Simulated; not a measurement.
# Cd: a listed cell, distorted in several ways, part 2 of 2

How do energy, forces, pressure and gap of Cd change under further strains and shifts, distortions that keep the symmetry, other functionals? Each case is one self-consistent run.

DFT PBEsol, scalar-relativistic, plane waves, PAW. Earlier steps stand in the parts before.

## (7) Another functional, on a distorted cell: r2SCAN

What differs from the listed cell: strain xx, yy, zz, yz, xz, xy = -4.0, -4.0, -4.0, +0.0, +0.0, +0.0 %.

input.yaml reads:

```yaml
crystal:
  lattice:
    - [0.0, 2.129778664, 2.129778664]
    - [2.129778664, 0.0, 2.129778664]
    - [2.129778664, 2.129778664, 0.0]
  atoms:
    - { symbol: Cd, position: [0.0, 0.0, 0.0] }
basis:
  ecutwfc: 500
kpoints:
  mp_grid: { grid: [16, 16, 16] }
hamiltonian:
  xc: r2scan
scf:
  occupations: { method: gaussian, width: 0.1 }
output:
  forces: true
  stress: true
  eigenvalues: true
  populations: true
```

The run is started by

```sh
dft run input.yaml --threads 1 --pin off --max-ram 1331MiB --backend cpu --events-out ev --progress --plain --runs-dir out
```

What it wrote (excerpt; [...] marks lines left out):

```text
Warning: RAYON_NUM_THREADS=1 ignored (pool sized by the plan → 1); use --threads N
[...]
Pseudopotentials: kind: paw
Pseudopotential: Cd, paw, valence charge 20, recommended cutoff 500 eV (meta_gga), Cd.paw
Functional definition: r2SCAN
[...]
Crystal: 1 atoms, lattice volume = 19.321 Å³
Basis set: ecut = 500 eV, 531 PW (Γ), exchange–correlation on 96×96×96 points (64 copies of the dense FFT grid, shifted against one another)
Bands: 14, of which v1, the nominal top of the filled ones, is band 10 counted from 1 (9 counted from 0)
Symmetry: 48 space group operations
Space group: Fm-3m (ITA 225), of the structure as read, at distance tolerance 2.7e-5 Å
k-points: 145 of 4096
[...]
SCF iter   1: F=—  HF=-8268.091953 eV  |F-HF|=—  |Δ(HF+E_count)|=         —  Δρ=6.60e-3  dr2=4.34e-3  dr2_τ=6.57e-3  ethr=1.77e-3  ⟨swp⟩=5.0  Hψ=10250  notcnv=0
[...]
SCF iter   6: F=-8268.096178 eV  HF=-8268.096178 eV  |F-HF|=8.07e-8  |Δ(HF+E_count)|=   3.29e-7  Δρ=1.87e-5  dr2=4.91e-8  dr2_τ=1.35e-9  ethr=5.00e-10  ⟨swp⟩=5.1  Hψ=8687  notcnv=0
[...]
SCF converged after 6 iterations
Free energy (F): -8268.096178 eV
[...]
E sigma→0 (E₀):  -8268.095211 eV
Entropy (-TS):   -0.001934 eV (-1.934 meV/atom)
Fermi energy:    16.918593 eV
[...]
--- Forces (eV/Å), atoms counted from 1 ---
  atom   1  Cd    -0.00000000     0.00000000    -0.00000000
[...]
--- Stress (GPa, compression-positive) ---
        8.451381       0.000000      -0.000000
        0.000000       8.451381       0.000000
       -0.000000       0.000000       8.451381
  P = ⅓ Tr σ = 8.4514 GPa (84.514 kbar)
--- Band table (eV; the first three rows and the last of 145) ---
  k-point 0: bands = ["-89.4264", "-49.5270", "-49.5270", "-49.5270", "6.7122", "6.8491", "6.8491", "6.8491", "7.4478", "7.4478", "30.6813", "33.2795", "33.2795", "33.2795"]
[...]
--- Löwdin populations: 1 site ---
  site symbol       q [e]
     0     Cd     19.4513
  spilling = 0.027433 (of n_electrons = 20.000000)
```

Run time: 13 s. Hardware: 1 thread of an x86-64 CPU, shared host; peak memory 0.39 GiB.

By site:

```csv
atom,Löwdin electrons
Cd1,19.45
```

The Löwdin counts miss 0.55 of the 20 electrons, which the atomic orbitals do not span, so they are no charges.

## (8) A run with other settings

Edit input.yaml of step 7 so:

```diff
@@ -15,6 +15,6 @@
   occupations: { method: gaussian, width: 0.1 }
+  max_iter: "yes please"
 output:
   forces: true
+  eigenvalues: true
   stress: true
-  eigenvalues: true
-  populations: true
```

The run is started by

```sh
dft run input.yaml --threads 1 --pin off --max-ram 1331MiB --backend cpu --events-out ev --progress --plain --runs-dir out
```

What it wrote:

```text
Error: YAML parse error: error: line 16 column 13: invalid u64
  --> <input>:16:13
   |
14 | scf:
15 |   occupations: { method: gaussian, width: 0.1 }
16 |   max_iter: "yes please"
   |             ^ invalid u64
17 | output:
18 |   forces: true
   |
```

Wall time 0.03 s (1 thread, shared host); peak memory 0.05 GiB.

## (9) Reading the log

Nothing was computed: the input was turned down at the start. The line that matters: «line 16 column 13: invalid u64»

The suspect setting: scf.max_iter is yes please. The key wants another kind of value (number, word, list or true/false) than the one typed.

Fix: delete scf.max_iter (the default then holds).

## (10) A change within the space group

Against the listed cell: strain xx, yy, zz, yz, xz, xy = -1.7, -1.7, -1.7, +0.0, +0.0, +0.0 %.

input.yaml reads:

```yaml
crystal:
  lattice:
    - [0.0, 2.1805742932, 2.1805742932]
    - [2.1805742932, 0.0, 2.1805742932]
    - [2.1805742932, 2.1805742932, 0.0]
  atoms:
    - { symbol: Cd, position: [0.0, 0.0, 0.0] }
basis:
  ecutwfc: 420
kpoints:
  mp_grid: { grid: [16, 16, 16] }
hamiltonian:
  xc: pbesol
scf:
  occupations: { method: gaussian, width: 0.1 }
output:
  forces: true
  stress: true
  eigenvalues: true
```

The run is started by

```sh
dft run input.yaml --threads 1 --pin off --max-ram 1331MiB --backend cpu --events-out ev --progress --plain --runs-dir out
```

What it wrote (excerpt; [...] marks lines left out):

```text
Warning: RAYON_NUM_THREADS=1 ignored (pool sized by the plan → 1); use --threads N
[...]
[... 3 set-up lines as earlier in the session ...]
[...]
Crystal: 1 atoms, lattice volume = 20.737 Å³
Basis set: ecut = 420 eV, 411 PW (Γ), exchange–correlation on 48×48×48 points (8 copies of the dense FFT grid, shifted against one another)
Bands: 14, of which v1, the nominal top of the filled ones, is band 10 counted from 1 (9 counted from 0)
[... 2 set-up lines as earlier in the session ...]
k-points: 145 of 4096
[...]
SCF iter   1: F=—  HF=-8184.044669 eV  |F-HF|=—  |Δ(HF+E_count)|=         —  Δρ=5.96e-3  dr2=5.96e-3  ethr=1.77e-3  ⟨swp⟩=5.0  Hψ=10227  notcnv=0
[...]
SCF iter   6: F=-8184.042674 eV  HF=-8184.042674 eV  |F-HF|=2.09e-11  |Δ(HF+E_count)|=  1.24e-10  Δρ=4.65e-7  dr2=2.91e-11  ethr=2.11e-12  ⟨swp⟩=1.1  Hψ=6180  notcnv=0
[...]
SCF converged after 6 iterations
Free energy (F): -8184.042674 eV
[...]
E sigma→0 (E₀):  -8184.041212 eV
Entropy (-TS):   -0.002924 eV (-2.924 meV/atom)
Fermi energy:    15.245744 eV
[...]
--- Forces (eV/Å), atoms counted from 1 ---
  atom   1  Cd    -0.00000000     0.00000000    -0.00000000
[...]
--- Stress (GPa, compression-positive) ---
        0.683176       0.000000      -0.000000
        0.000000       0.683176       0.000000
        0.000000       0.000000       0.683176
  P = ⅓ Tr σ = 0.6832 GPa (6.832 kbar)
--- Band table (eV; the first three rows and the last of 145) ---
  k-point 0: bands = ["-87.6825", "-48.7398", "-48.7398", "-48.7398", "6.0322", "6.0322", "6.0322", "6.0331", "6.5456", "6.5456", "28.5171", "30.3168", "30.3168", "30.3168"]
[...]
```

It took 5.2 s on 1 thread of an x86-64 CPU, shared host; peak memory 0.33 GiB.

## (11) Changed: xc_grid 1, scf.algorithm density_mixing, accuracy high, ecutwfc left out

Edit input.yaml of step 10 so:

```diff
@@ -8,3 +8,3 @@
 basis:
-  ecutwfc: 420
+  xc_grid: 1
 kpoints:
@@ -15,5 +15,7 @@
   occupations: { method: gaussian, width: 0.1 }
+  algorithm: density_mixing
 output:
   forces: true
+  eigenvalues: true
   stress: true
-  eigenvalues: true
+accuracy: high
```

The run is started by

```sh
dft run input.yaml --threads 1 --pin off --max-ram 1331MiB --backend cpu --events-out ev --progress --plain --runs-dir out
```

What it wrote (excerpt; [...] marks lines left out):

```text
Warning: RAYON_NUM_THREADS=1 ignored (pool sized by the plan → 1); use --threads N
[...]
[... 3 set-up lines as earlier in the session ...]
[...]
Crystal: 1 atoms, lattice volume = 20.737 Å³
Basis set: ecut = 420 eV, 411 PW (Γ)
Bands: 14, of which v1, the nominal top of the filled ones, is band 10 counted from 1 (9 counted from 0)
[... 2 set-up lines as earlier in the session ...]
k-points: 145 of 4096
[...]
SCF iter   1: F=—  HF=-8184.044668 eV  |F-HF|=—  |Δ(HF+E_count)|=         —  Δρ=5.96e-3  dr2=5.96e-3  ethr=1.77e-3  ⟨swp⟩=5.0  Hψ=10227  notcnv=0
[...]
SCF iter   7: F=-8184.042673 eV  HF=-8184.042673 eV  |F-HF|=1.82e-12  |Δ(HF+E_count)|=  5.46e-12  Δρ=4.22e-8  dr2=2.62e-13  ethr=1.00e-12  ⟨swp⟩=4.2  Hψ=7001  notcnv=0
[...]
SCF converged after 7 iterations
Free energy (F): -8184.042673 eV
[...]
E sigma→0 (E₀):  -8184.041211 eV
Entropy (-TS):   -0.002924 eV (-2.924 meV/atom)
Fermi energy:    15.245743 eV
[...]
--- Forces (eV/Å), atoms counted from 1 ---
  atom   1  Cd     0.00000000    -0.00000000    -0.00000000
[...]
--- Stress (GPa, compression-positive) ---
        0.683184       0.000000       0.000000
        0.000000       0.683184      -0.000000
        0.000000       0.000000       0.683184
  P = ⅓ Tr σ = 0.6832 GPa (6.832 kbar)
--- Band table (eV; the first three rows and the last of 145) ---
  k-point 0: bands = ["-87.6825", "-48.7398", "-48.7398", "-48.7398", "6.0322", "6.0322", "6.0322", "6.0331", "6.5456", "6.5456", "28.5171", "30.3168", "30.3168", "30.3168"]
[...]
```

Wall time 5.7 s (1 thread of an x86-64 CPU, shared host); peak memory 0.32 GiB.

| run | ending | energy change | pressure (GPa) | gap (eV) | force (eV/Å) | cycles | time |
| --- | --- | --- | --- | --- | --- | --- | --- |
| step 10 | converged | 0 | 0.7 | 0.00 | 0.00 | 6 | 5.2 s |
| variant | converged | 0.0 meV/atom | 0.7 | 0.00 | 0.00 | 7 | 5.7 s |

Changing the numerical grids, solver and accuracy level leaves the energy as it was (0.0 meV/atom).

## (12) Results

This closing draws on all 2 parts.

```
step                                             case  energy (meV/atom)  pressure (GPa)  largest force (eV/Å)  gap on the mesh (eV)
   2     another functional, on a distorted cell: PBE                n/a             2.3                  0.00                  0.00
   5                       a change within a subgroup               +0.0            -4.6                  0.00                  0.00
   7  another functional, on a distorted cell: r2SCAN                n/a             8.5                  0.00                  0.00
  10                  a change within the space group             -27.8*             0.7                  0.00                  0.00
```

Energies are counted from step 5, with the smearing taken to zero; a star marks another k mesh, which can shift energies by itself, so starred rows don't rank against the others. Other atoms or functionals have another zero of energy (n/a). A gap of 0.00 means none on the mesh at this level.

The distorted cells of the listed formula and level show no gap on the mesh.
